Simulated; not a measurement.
# Mg3Si: one candidate of a structure search

The task: take a trial cell of Mg3Si to zero force and stress.

Computed with an electronic-structure code (DFT PBE, scalar-relativistic, plane waves, PAW, unless a step's input says otherwise).

### Step 1. The starting structure

Symmetry: P-6m2, No. 187, hexagonal system. The conventional cell has a = 3.155 Å, b = 3.155 Å, c = 10.237 Å, α = 90.00°, β = 90.00°, γ = 120.00°. Around Mg (site symmetry 3m) lie 9 Mg at 3.11 to 3.16 Å and 3 Si at 3.17 Å. Mg (site symmetry -6m2) is surrounded by 12 Mg at 3.11 to 3.16 Å. Around Si (site symmetry -6m2) lie 6 Si at 3.16 Å and 6 Mg at 3.17 Å.

Structure file:

```
Mg Si
1.0
     3.15505    0.00000    0.00000
    -1.57753    2.73236    0.00000
     0.00000    0.00000   10.23732
Mg Si
3 1
Direct
  0.33333 0.66667 0.75368
  0.00000 0.00000 0.00000
  0.33333 0.66667 0.24632
  0.00000 0.00000 0.50000
```

Recipe of the guess: species swapped into a database cell of MgSc3 (P-6m2, No. 187), with Si on the Mg sites and Mg on the Sc sites. Lengths come from tabulated atomic sizes and are only a guess.

### Step 2. A first look at the guess

The input, input.yaml:

```yaml
crystal:
  lattice:
    - [3.15505334, 0.0, 0.0]
    - [-1.57752667, 2.73235634, 0.0]
    - [0.0, 0.0, 10.23732437]
  atoms:
    - { symbol: Mg, position: [0.33333333, 0.66666667, 0.75368041] }
    - { symbol: Mg, position: [0.0, 0.0, 0.0] }
    - { symbol: Mg, position: [0.33333333, 0.66666667, 0.24631959] }
    - { symbol: Si, position: [0.0, 0.0, 0.5] }
basis:
  ecutwfc: 420
kpoints:
  mp_grid: { grid: [6, 6, 2] }
hamiltonian:
  xc: pbe
scf:
  occupations: { method: gaussian, width: 0.1 }
  lower_state_search: "off"
output:
  forces: true
  stress: true
  eigenvalues: true
```

The run is started by

```
dft run input.yaml --threads 1 --pin off --max-ram 2560MiB --backend cpu --events-out ev --progress --plain --runs-dir out
```

Log, cut to the lines that bear on the results:

```text
[...]
SCF converged after 12 iterations
Free energy (F): -6406.369499 eV
[...]
E sigma→0 (E₀):  -6406.361187 eV
Entropy (-TS):   -0.016624 eV (-4.156 meV/atom)
Fermi energy:    6.221254 eV
[...]
--- Forces (eV/Å), atoms counted from 1 ---
  atom   1  Mg     0.00000000    -0.00000000    -0.54141852
  atom   2  Mg     0.00000000     0.00000000     0.00000000
  atom   3  Mg     0.00000000    -0.00000000     0.54141852
  atom   4  Si     0.00000000    -0.00000000     0.00000000
[...]
--- Stress (GPa, compression-positive) ---
       -3.488076       0.000000       0.000000
        0.000000      -3.488076       0.000000
        0.000000       0.000000      -1.410099
  P = ⅓ Tr σ = -2.7954 GPa (-27.954 kbar)
--- Band table (eV; the first three rows and the last of 14) ---
  k-point 0: bands = ["-70.0735", "-70.0735", "-69.8480", "-36.8320", "-36.8311", "-36.8120", "-36.8120", "-36.8119", "-36.8119", "-36.6099", "-36.5835", "-36.5835", "-4.0047", "-0.5079", "-0.0236", "3.2970", "3.9054", "9.7989", "10.5213", "11.6943", "11.6943"]
[...]
```

It took 1.7 s on 1 thread of Intel Xeon 6975P-C (Granite Rapids), shared host; peak memory 0.38 GiB.

From the probe: pressure -2.8 GPa, largest force 0.54 eV/Å, gap on this mesh none (metal). A cheap, loose relaxation comes first.

### Step 3. Coarse relaxation

input.yaml: that of step 2 with these lines changed.

```diff
@@ -23 +23,6 @@
   eigenvalues: true
+relax:
+  adjacent_minimum: "off"
+  f_tol: 0.04
+  max_steps: 70
+  cell: { stress_tol: 0.4 }
```

The run is started by

```
dft run input.yaml --threads 1 --pin off --max-ram 2560MiB --backend cpu --events-out ev --progress --plain --runs-dir out
```

Log:

```text
Warning: RAYON_NUM_THREADS=1 ignored (pool sized by the plan → 1); use --threads N
Engine: dft, x86_64-unknown-linux-gnu
Pseudopotentials: kind: paw
Pseudopotential: Mg, paw, valence charge 10, recommended cutoff 420 eV (normal), Mg.paw
Pseudopotential: Si, paw, valence charge 4, recommended cutoff 420 eV (normal), Si.paw
Functional definition: PBE
  parameter kappa = 0.804
  parameter beta = 0.06672455060314922
  exchange = pbe_x(kappa = kappa, mu = beta*pi^2/3)
  correlation = pbe_c(beta = beta)
Crystal: 4 atoms, lattice volume = 88.253 Å³
Basis set: ecut = 420 eV, 1703 PW (Γ), exchange–correlation on 48×48×144 points (8 copies of the dense FFT grid, shifted against one another)
Bands: 21, of which v1, the nominal top of the filled ones, is band 17 counted from 1 (16 counted from 0)
Symmetry: 12 space group operations
Space group: P-6m2 (ITA 187), of the structure as read, at distance tolerance 4.5e-5 Å
k-points: 14 of 72 (time reversal used)
Non-local potential: Mg, projectors of the file, l = 0: 3, l = 1: 2, l = 2: 1
Non-local potential: Si, projectors of the file, l = 0: 2, l = 1: 2, l = 2: 2
PAW form: soft (Blöchl's): semilocal exchange-correlation on the pseudo side does not see the compensation charge
PAW one-centre angular grid: Mg, 110 points (default); XC on 64 Gauss nodes
PAW one-centre angular grid: Si, 110 points (default); XC on 64 Gauss nodes
Initial density: superposition of atomic densities (neutral atoms: chi_scale 0, normalization atom), corrected by the library's trained network
Initial wavefunctions: pseudopotential atomic-orbital guess
Functional: x = pbe(κ = 0.804, μ = 0.2195149727645171), c = pbe(β = 0.06672455060314922)
SCF iter   1: F=—  HF=-6406.415157 eV  |F-HF|=—  |Δ(HF+E_count)|=         —  Δρ=5.40e-3  dr2=4.32e-1  ethr=1.77e-3  ⟨swp⟩=5.9  Hψ=1357  notcnv=0
preconditioner: auto → none  [insulator: Δε(μ)=0.205 eV  Ē_g=5.807 eV  σ=0.100 eV  W_gap=0.52  n_scr=12 (ndim 8)  ℏωp=12.5 eV  f_vac=0.000  D(μ)=2.80/eV (n_scr^D=24)  ε∞_Penn≈5.6]
SCF iter   2: F=—  HF=-6406.585856 eV  |F-HF|=—  |Δ(HF+E_count)|=   1.71e-1  Δρ=1.61e-2  dr2=4.61e0  ethr=1.27e-3  ⟨swp⟩=2.6  Hψ=457  notcnv=0  defer=1  recentre
SCF iter   3: F=—  HF=-6406.380181 eV  |F-HF|=—  |Δ(HF+E_count)|=   2.06e-1  Δρ=3.33e-3  dr2=1.50e-1  ethr=1.27e-3  ⟨swp⟩=2.3  Hψ=426  notcnv=0  defer=1
SCF iter   4: F=—  HF=-6406.370776 eV  |F-HF|=—  |Δ(HF+E_count)|=   9.41e-3  Δρ=1.19e-3  dr2=1.39e-2  ethr=4.40e-4  ⟨swp⟩=1.2  Hψ=337  notcnv=0  defer=1
SCF iter   5: F=—  HF=-6406.374935 eV  |F-HF|=—  |Δ(HF+E_count)|=   4.16e-3  Δρ=2.67e-3  dr2=7.64e-2  ethr=4.10e-5  ⟨swp⟩=2.0  Hψ=365  notcnv=0  defer=1
SCF iter   6: F=—  HF=-6406.371346 eV  |F-HF|=—  |Δ(HF+E_count)|=   3.59e-3  Δρ=1.56e-3  dr2=3.18e-2  ethr=4.10e-5  ⟨swp⟩=1.3  Hψ=362  notcnv=0
SCF iter   7: F=—  HF=-6406.369531 eV  |F-HF|=—  |Δ(HF+E_count)|=   1.81e-3  Δρ=2.42e-4  dr2=9.27e-4  ethr=4.10e-5  ⟨swp⟩=1.6  Hψ=309  notcnv=0
SCF iter   8: F=—  HF=-6406.369498 eV  |F-HF|=—  |Δ(HF+E_count)|=   3.32e-5  Δρ=6.35e-5  dr2=4.38e-5  ethr=2.73e-6  ⟨swp⟩=1.1  Hψ=294  notcnv=0
SCF iter   9: F=—  HF=-6406.369499 eV  |F-HF|=—  |Δ(HF+E_count)|=   7.30e-7  Δρ=1.12e-5  dr2=2.91e-7  ethr=1.29e-7  ⟨swp⟩=1.1  Hψ=294  notcnv=0
SCF iter  10: F=—  HF=-6406.369499 eV  |F-HF|=—  |Δ(HF+E_count)|=   8.21e-8  Δρ=1.11e-5  dr2=2.12e-6  ethr=2.94e-10  ⟨swp⟩=5.9  Hψ=1163  notcnv=0
SCF iter  11: F=—  HF=-6406.369499 eV  |F-HF|=—  |Δ(HF+E_count)|=   9.57e-8  Δρ=2.49e-6  dr2=1.13e-7  ethr=8.57e-10  ⟨swp⟩=1.4  Hψ=307  notcnv=0
SCF iter  12: F=-6406.369499 eV  HF=-6406.369499 eV  |F-HF|=4.47e-9  |Δ(HF+E_count)|=   5.51e-9  Δρ=5.10e-7  dr2=4.70e-9  ethr=2.94e-10  ⟨swp⟩=3.0  Hψ=787  notcnv=0
SCF 1 converged in 12 iterations: F = -6406.369499 eV  dr2 = 4.70e-9
relax step   1: F+E_penalty+E_count = -6406.36949872 eV  Δ(F+E_penalty+E_count) = +0.000e0 eV  max|allowed force component| = 5.414e-1 eV/Å  Δτ_max = 0.0000 Å  P = -2.795 GPa  Ω = 88.253 Å³  (12 SCF iters, dr2 threshold 1.00e-7 eV, accepted)
Crystal: 4 atoms, lattice volume = 82.267 Å³
Basis set: ecut = 420 eV, 1581 PW (Γ), exchange–correlation on 48×48×144 points (8 copies of the dense FFT grid, shifted against one another)
Initial density: handed on by an earlier stage of this run
Initial wavefunctions: those handed on with the density
iter 1 solved again at ethr=2.44e-3 eV; its pass at ethr=3.10e-3 eV (dr2=8.29e-1 eV) is discarded
SCF iter   1: F=—  HF=-6406.628409 eV  |F-HF|=—  |Δ(HF+E_count)|=         —  Δρ=7.79e-3  dr2=8.32e-1  ethr=2.44e-3  ⟨swp⟩=1.0  Hψ=1688  notcnv=0
preconditioner: auto → none  [insulator: Δε(μ)=0.151 eV  Ē_g=6.083 eV  σ=0.100 eV  W_gap=0.54  n_scr=6 (ndim 8)  ℏωp=12.9 eV  f_vac=0.000  D(μ)=3.88/eV (n_scr^D=38)  ε∞_Penn≈5.5]
SCF iter   2: F=—  HF=-6406.783374 eV  |F-HF|=—  |Δ(HF+E_count)|=   1.55e-1  Δρ=1.21e-2  dr2=2.62e0  ethr=2.44e-3  ⟨swp⟩=2.5  Hψ=401  notcnv=0  recentre
SCF iter   3: F=—  HF=-6406.578092 eV  |F-HF|=—  |Δ(HF+E_count)|=   2.05e-1  Δρ=2.43e-3  dr2=2.32e-2  ethr=2.44e-3  ⟨swp⟩=2.1  Hψ=427  notcnv=0
SCF iter   4: F=—  HF=-6406.581895 eV  |F-HF|=—  |Δ(HF+E_count)|=   3.80e-3  Δρ=2.68e-3  dr2=1.02e-1  ethr=6.83e-5  ⟨swp⟩=1.5  Hψ=322  notcnv=0  defer=1
SCF iter   5: F=—  HF=-6406.577529 eV  |F-HF|=—  |Δ(HF+E_count)|=   4.37e-3  Δρ=3.42e-4  dr2=7.64e-4  ethr=6.83e-5  ⟨swp⟩=1.5  Hψ=308  notcnv=0  defer=1
SCF iter   6: F=—  HF=-6406.577536 eV  |F-HF|=—  |Δ(HF+E_count)|=   7.09e-6  Δρ=2.73e-4  dr2=1.01e-3  ethr=2.25e-6  ⟨swp⟩=1.0  Hψ=309  notcnv=0  defer=1
SCF iter   7: F=—  HF=-6406.577486 eV  |F-HF|=—  |Δ(HF+E_count)|=   4.95e-5  Δρ=1.46e-5  dr2=3.64e-7  ethr=2.25e-6  ⟨swp⟩=1.2  Hψ=297  notcnv=0  defer=1
SCF iter   8: F=—  HF=-6406.577457 eV  |F-HF|=—  |Δ(HF+E_count)|=   2.89e-5  Δρ=7.22e-6  dr2=6.00e-7  ethr=1.07e-9  ⟨swp⟩=2.1  Hψ=465  notcnv=0  defer=1
SCF iter   9: F=-6406.577457 eV  HF=-6406.577457 eV  |F-HF|=1.65e-7  |Δ(HF+E_count)|=   2.22e-8  Δρ=3.48e-6  dr2=1.75e-7  ethr=1.07e-9  ⟨swp⟩=2.6  Hψ=918  notcnv=0
SCF 2 converged in 9 iterations: F = -6406.577457 eV  dr2 = 1.75e-7
relax step   2: F+E_penalty+E_count = -6406.57745711 eV  Δ(F+E_penalty+E_count) = -2.080e-1 eV  max|allowed force component| = 9.486e-2 eV/Å  Δτ_max = 0.1964 Å  P = -0.349 GPa  Ω = 82.267 Å³  energy of the carried Pulay correction = +2.317e-4 eV  (9 SCF iters, dr2 threshold 4.00e-7 eV, accepted)
Crystal: 4 atoms, lattice volume = 81.354 Å³
Basis set: ecut = 420 eV, 1569 PW (Γ), exchange–correlation on 48×48×144 points (8 copies of the dense FFT grid, shifted against one another)
iter 1 solved again at ethr=7.29e-4 eV; its pass at ethr=3.10e-3 eV (dr2=2.48e-1 eV) is discarded
SCF iter   1: F=—  HF=-6406.595567 eV  |F-HF|=—  |Δ(HF+E_count)|=         —  Δρ=4.11e-3  dr2=2.47e-1  ethr=7.29e-4  ⟨swp⟩=1.0  Hψ=1596  notcnv=0
preconditioner: auto → none  [metal: Δε(μ)=0.035 eV  Ē_g=6.114 eV  σ=0.100 eV  W_gap=0.19  n_scr=6 (ndim 8)  ℏωp=13.0 eV  f_vac=0.000  D(μ)=4.42/eV (n_scr^D=52)]
SCF iter   2: F=—  HF=-6406.629793 eV  |F-HF|=—  |Δ(HF+E_count)|=   3.42e-2  Δρ=5.34e-3  dr2=4.83e-1  ethr=7.26e-4  ⟨swp⟩=2.2  Hψ=359  notcnv=0
SCF iter   3: F=—  HF=-6406.597168 eV  |F-HF|=—  |Δ(HF+E_count)|=   3.26e-2  Δρ=3.39e-3  dr2=1.92e-1  ethr=7.26e-4  ⟨swp⟩=1.4  Hψ=386  notcnv=0
SCF iter   4: F=—  HF=-6406.586084 eV  |F-HF|=—  |Δ(HF+E_count)|=   1.11e-2  Δρ=1.88e-3  dr2=5.62e-2  ethr=5.64e-4  ⟨swp⟩=1.9  Hψ=363  notcnv=0
SCF iter   5: F=—  HF=-6406.583489 eV  |F-HF|=—  |Δ(HF+E_count)|=   2.60e-3  Δρ=3.37e-4  dr2=1.36e-3  ethr=1.65e-4  ⟨swp⟩=1.0  Hψ=374  notcnv=0
SCF iter   6: F=—  HF=-6406.583425 eV  |F-HF|=—  |Δ(HF+E_count)|=   6.35e-5  Δρ=1.24e-4  dr2=2.09e-4  ethr=4.01e-6  ⟨swp⟩=1.0  Hψ=293  notcnv=0
SCF iter   7: F=—  HF=-6406.583430 eV  |F-HF|=—  |Δ(HF+E_count)|=   4.95e-6  Δρ=3.58e-5  dr2=1.48e-5  ethr=6.15e-7  ⟨swp⟩=1.1  Hψ=294  notcnv=0
SCF iter   8: F=-6406.583429 eV  HF=-6406.583429 eV  |F-HF|=1.43e-7  |Δ(HF+E_count)|=   7.53e-7  Δρ=4.38e-6  dr2=1.57e-7  ethr=1.18e-9  ⟨swp⟩=3.4  Hψ=1000  notcnv=0
SCF 3 converged in 8 iterations: F = -6406.583429 eV  dr2 = 1.57e-7
relax step   3: F+E_penalty+E_count = -6406.58342929 eV  Δ(F+E_penalty+E_count) = -5.972e-3 eV  max|allowed force component| = 1.394e-2 eV/Å  Δτ_max = 0.0442 Å  P = +0.286 GPa  Ω = 81.354 Å³  energy of the carried Pulay correction = +2.684e-4 eV  (8 SCF iters, dr2 threshold 4.00e-7 eV, accepted)
Initial wavefunctions: pseudopotential atomic-orbital guess (no wavefunctions were taken with the density)
iter 1 solved again at ethr=1.67e-8 eV; its pass at ethr=3.10e-3 eV (dr2=5.67e-6 eV) is discarded
SCF iter   1: F=—  HF=-6406.583165 eV  |F-HF|=—  |Δ(HF+E_count)|=         —  Δρ=2.78e-5  dr2=2.15e-7  ethr=1.67e-8  ⟨swp⟩=3.8  Hψ=2264  notcnv=0
preconditioner: auto → none  [metal: Δε(μ)=0.031 eV  Ē_g=6.121 eV  σ=0.100 eV  W_gap=0.17  n_scr=6 (ndim 8)  ℏωp=13.0 eV  f_vac=0.000  D(μ)=4.37/eV (n_scr^D=50)]
SCF iter   2: F=—  HF=-6406.583179 eV  |F-HF|=—  |Δ(HF+E_count)|=   1.40e-5  Δρ=1.49e-5  dr2=1.09e-6  ethr=6.31e-10  ⟨swp⟩=2.0  Hψ=465  notcnv=0
SCF iter   3: F=—  HF=-6406.583179 eV  |F-HF|=—  |Δ(HF+E_count)|=   3.94e-8  Δρ=1.22e-5  dr2=9.85e-7  ethr=6.31e-10  ⟨swp⟩=1.6  Hψ=313  notcnv=0
SCF iter   4: F=—  HF=-6406.583179 eV  |F-HF|=—  |Δ(HF+E_count)|=   1.15e-8  Δρ=5.17e-6  dr2=1.14e-7  ethr=6.31e-10  ⟨swp⟩=1.4  Hψ=305  notcnv=0
SCF iter   5: F=—  HF=-6406.583179 eV  |F-HF|=—  |Δ(HF+E_count)|=   1.08e-8  Δρ=9.01e-7  dr2=2.96e-9  ethr=3.37e-10  ⟨swp⟩=1.1  Hψ=295  notcnv=0
SCF iter   6: F=-6406.583179 eV  HF=-6406.583179 eV  |F-HF|=2.18e-11  |Δ(HF+E_count)|=  3.77e-10  Δρ=9.76e-8  dr2=3.27e-11  ethr=7.53e-12  ⟨swp⟩=3.8  Hψ=849  notcnv=0
SCF 4 converged in 6 iterations: F = -6406.583179 eV  dr2 = 3.27e-11
relax step   4: F+E_penalty+E_count = -6406.58317923 eV  Δ(F+E_penalty+E_count) = +2.501e-4 eV  max|allowed force component| = 1.422e-2 eV/Å  Δτ_max = 0.0000 Å  P = +0.286 GPa  Ω = 81.354 Å³  stress off target by 3.25e-1 GPa  SCF on the basis re-selected at this cell (its energy is not comparable with the rows above)  (6 SCF iters)
basis re-selected at this cell: Δ(F+E_penalty+E_count) = +2.501e-4 eV, ΔP = -0.001 GPa vs the last step (what re-selecting the basis moved, of the pressure what is left beyond the Pulay correction that the steps carried, after the strain that the cell walked since its last selection, with what the two solves' SCF thresholds leave and, on support functions, any second-order correction that the steps lacked; it is no measure of the basis error at this ecutwfc). This SCF's stress stands 3.25e-1 GPa from its target on what of the cell is left free (relax.cell.stress_tol is 4.00e-1 GPa) and its largest allowed force component is 1.42e-2 eV/Å (relax.f_tol is 4.00e-2 eV/Å): within both
SCF converged after 6 iterations
Free energy (F): -6406.583179 eV
Harris-Foulkes:  -6406.583179 eV  (|F-HF|=2.18e-11)
Internal energy: -6406.561322 eV  (E = F + TS)
E sigma→0 (E₀):  -6406.572251 eV
Entropy (-TS):   -0.021857 eV (-5.464 meV/atom)
Fermi energy:    6.896427 eV
--- Per-component energies (eV) ---
  E_band       = -1033.267097
  E_kinetic    = 263.908685
  E_local      = -5027.626653  (includes V_loc(G=0)·N_el)
  E_nonlocal   = 312.598589
  E_hartree    = 1830.340700
  E_xc         = -140.771862
  E_vxc        = -157.121420  (∫ρ·V_xc dr)
  E_paw        = -1389.193222  (= ΣΔE_a)
  E_vpaw       = -85.707809  (= ΣTr[D̂ρ^β])
  E_aug_tail   = -0.000005  (compensation charges beyond the density's cutoff)
  E_ewald      = -2255.817554
  E_smearing   = -0.021857  (= −TS)
  E_closure    = -0.000000  (closes the sum)
  Σ components = -6406.583179   (vs F -6406.583179, Δ=0.00e0)
--- Forces (eV/Å), atoms counted from 1 ---
  atom   1  Mg     0.00000000    -0.00000000     0.01421742
  atom   2  Mg     0.00000000     0.00000000     0.00000000
  atom   3  Mg     0.00000000    -0.00000000    -0.01421742
  atom   4  Si     0.00000000    -0.00000000     0.00000000
  max |Σ_I F_I| component: 1.39e-16 eV/Å
--- Stress (GPa, compression-positive) ---
        0.325303       0.000000       0.000000
        0.000000       0.325303       0.000000
        0.000000       0.000000       0.206709
  P = ⅓ Tr σ = 0.2858 GPa (2.858 kbar)
--- Band table (eV; the first three rows and the last of 14) ---
  k-point 0: bands = ["-69.2449", "-69.2449", "-69.1691", "-35.9988", "-35.9974", "-35.9802", "-35.9802", "-35.9801", "-35.9801", "-35.9256", "-35.9009", "-35.9009", "-3.9403", "0.2070", "0.2501", "3.8948", "4.4829", "10.7244", "11.2669", "13.0400", "13.0400"]
  k-point 1: bands = ["-69.2449", "-69.2449", "-69.1691", "-35.9989", "-35.9973", "-35.9801", "-35.9801", "-35.9801", "-35.9801", "-35.9256", "-35.9009", "-35.9009", "-3.9369", "-0.3343", "1.6578", "1.9278", "7.0226", "7.5547", "13.0401", "13.0401", "14.8552"]
  k-point 2: bands = ["-69.2440", "-69.2440", "-69.1682", "-35.9972", "-35.9962", "-35.9901", "-35.9901", "-35.9826", "-35.9826", "-35.9246", "-35.9107", "-35.9033", "-3.3788", "0.7830", "0.8422", "4.4272", "5.0621", "9.5940", "11.1811", "11.7710", "11.7962"]
  k-point 13: bands = ["-69.2408", "-69.2408", "-69.1651", "-36.0083", "-36.0080", "-36.0078", "-36.0078", "-35.9919", "-35.9916", "-35.9283", "-35.9281", "-35.9211", "1.3550", "3.5719", "3.8142", "5.4874", "6.5446", "6.7749", "8.1046", "8.3465", "8.5163"]
--- Relaxed structure (3 steps of the walk, 3 accepted, 1 SCFs on fresh bases) ---
  F+E_penalty+E_count = -6406.58317923 eV   max|allowed force component| = 1.422e-2 eV/Å   (the final SCF, on the basis selected at the relaxed cell)
  cell:  # Å, volume = 81.3538 Å³
    - [3.057247546215554, 0.0, 0.0]
    - [-1.528623773107777, 2.64765404068031, 0.0]
    - [0.0, 0.0, 10.050466151054742]
  atoms:
    - { symbol: Mg, position: [0.3333333333333333, 0.6666666666666666, 0.7301781938187536] }
    - { symbol: Mg, position: [-1.850371700815423e-17, -9.251858607474695e-18, 0.0] }
    - { symbol: Mg, position: [0.3333333333333333, 0.6666666666666666, 0.2698218061812463] }
    - { symbol: Si, position: [-1.8503717008154225e-17, -9.251858607474697e-18, 0.5] }
```

Run time: 6.6 s. Hardware: 1 thread of Intel Xeon 6975P-C (Granite Rapids), shared host; peak memory 0.4 GiB.

Step by step:

| step | E - E(step 1) (eV/cell) | largest force component (eV/Å) | pressure (GPa) | volume (Å³) |
| --- | --- | --- | --- | --- |
| 1 | 0.0000 | 0.5414 | -2.80 | 88.25 |
| 2 | -0.2080 | 0.0949 | -0.35 | 82.27 |
| 3 | -0.2139 | 0.0139 | 0.29 | 81.35 |
| 4 | -0.2137 | 0.0142 | 0.29 | 81.35 |

Step 1 is the start. Step 4 repeats the geometry before it on a plane-wave basis chosen anew for that cell, so its energy need not be comparable with the rows above.

|  | before | after | change |
| --- | --- | --- | --- |
| a (Å) | 3.155 | 3.057 | -3.1 % |
| b (Å) | 3.155 | 3.057 | -3.1 % |
| c (Å) | 10.237 | 10.050 | -1.8 % |
| volume (Å³/atom) | 22.06 | 20.34 | -7.8 % |
| shortest distance (Å) | 3.111 | 2.910 | -6.5 % |
| space group (0.01 Å) | P-6m2 | P-6m2 | same |

The run keeps the 12 symmetry operations of the start, so it could not have lowered the symmetry.

(Continued in part 2 of 2.)
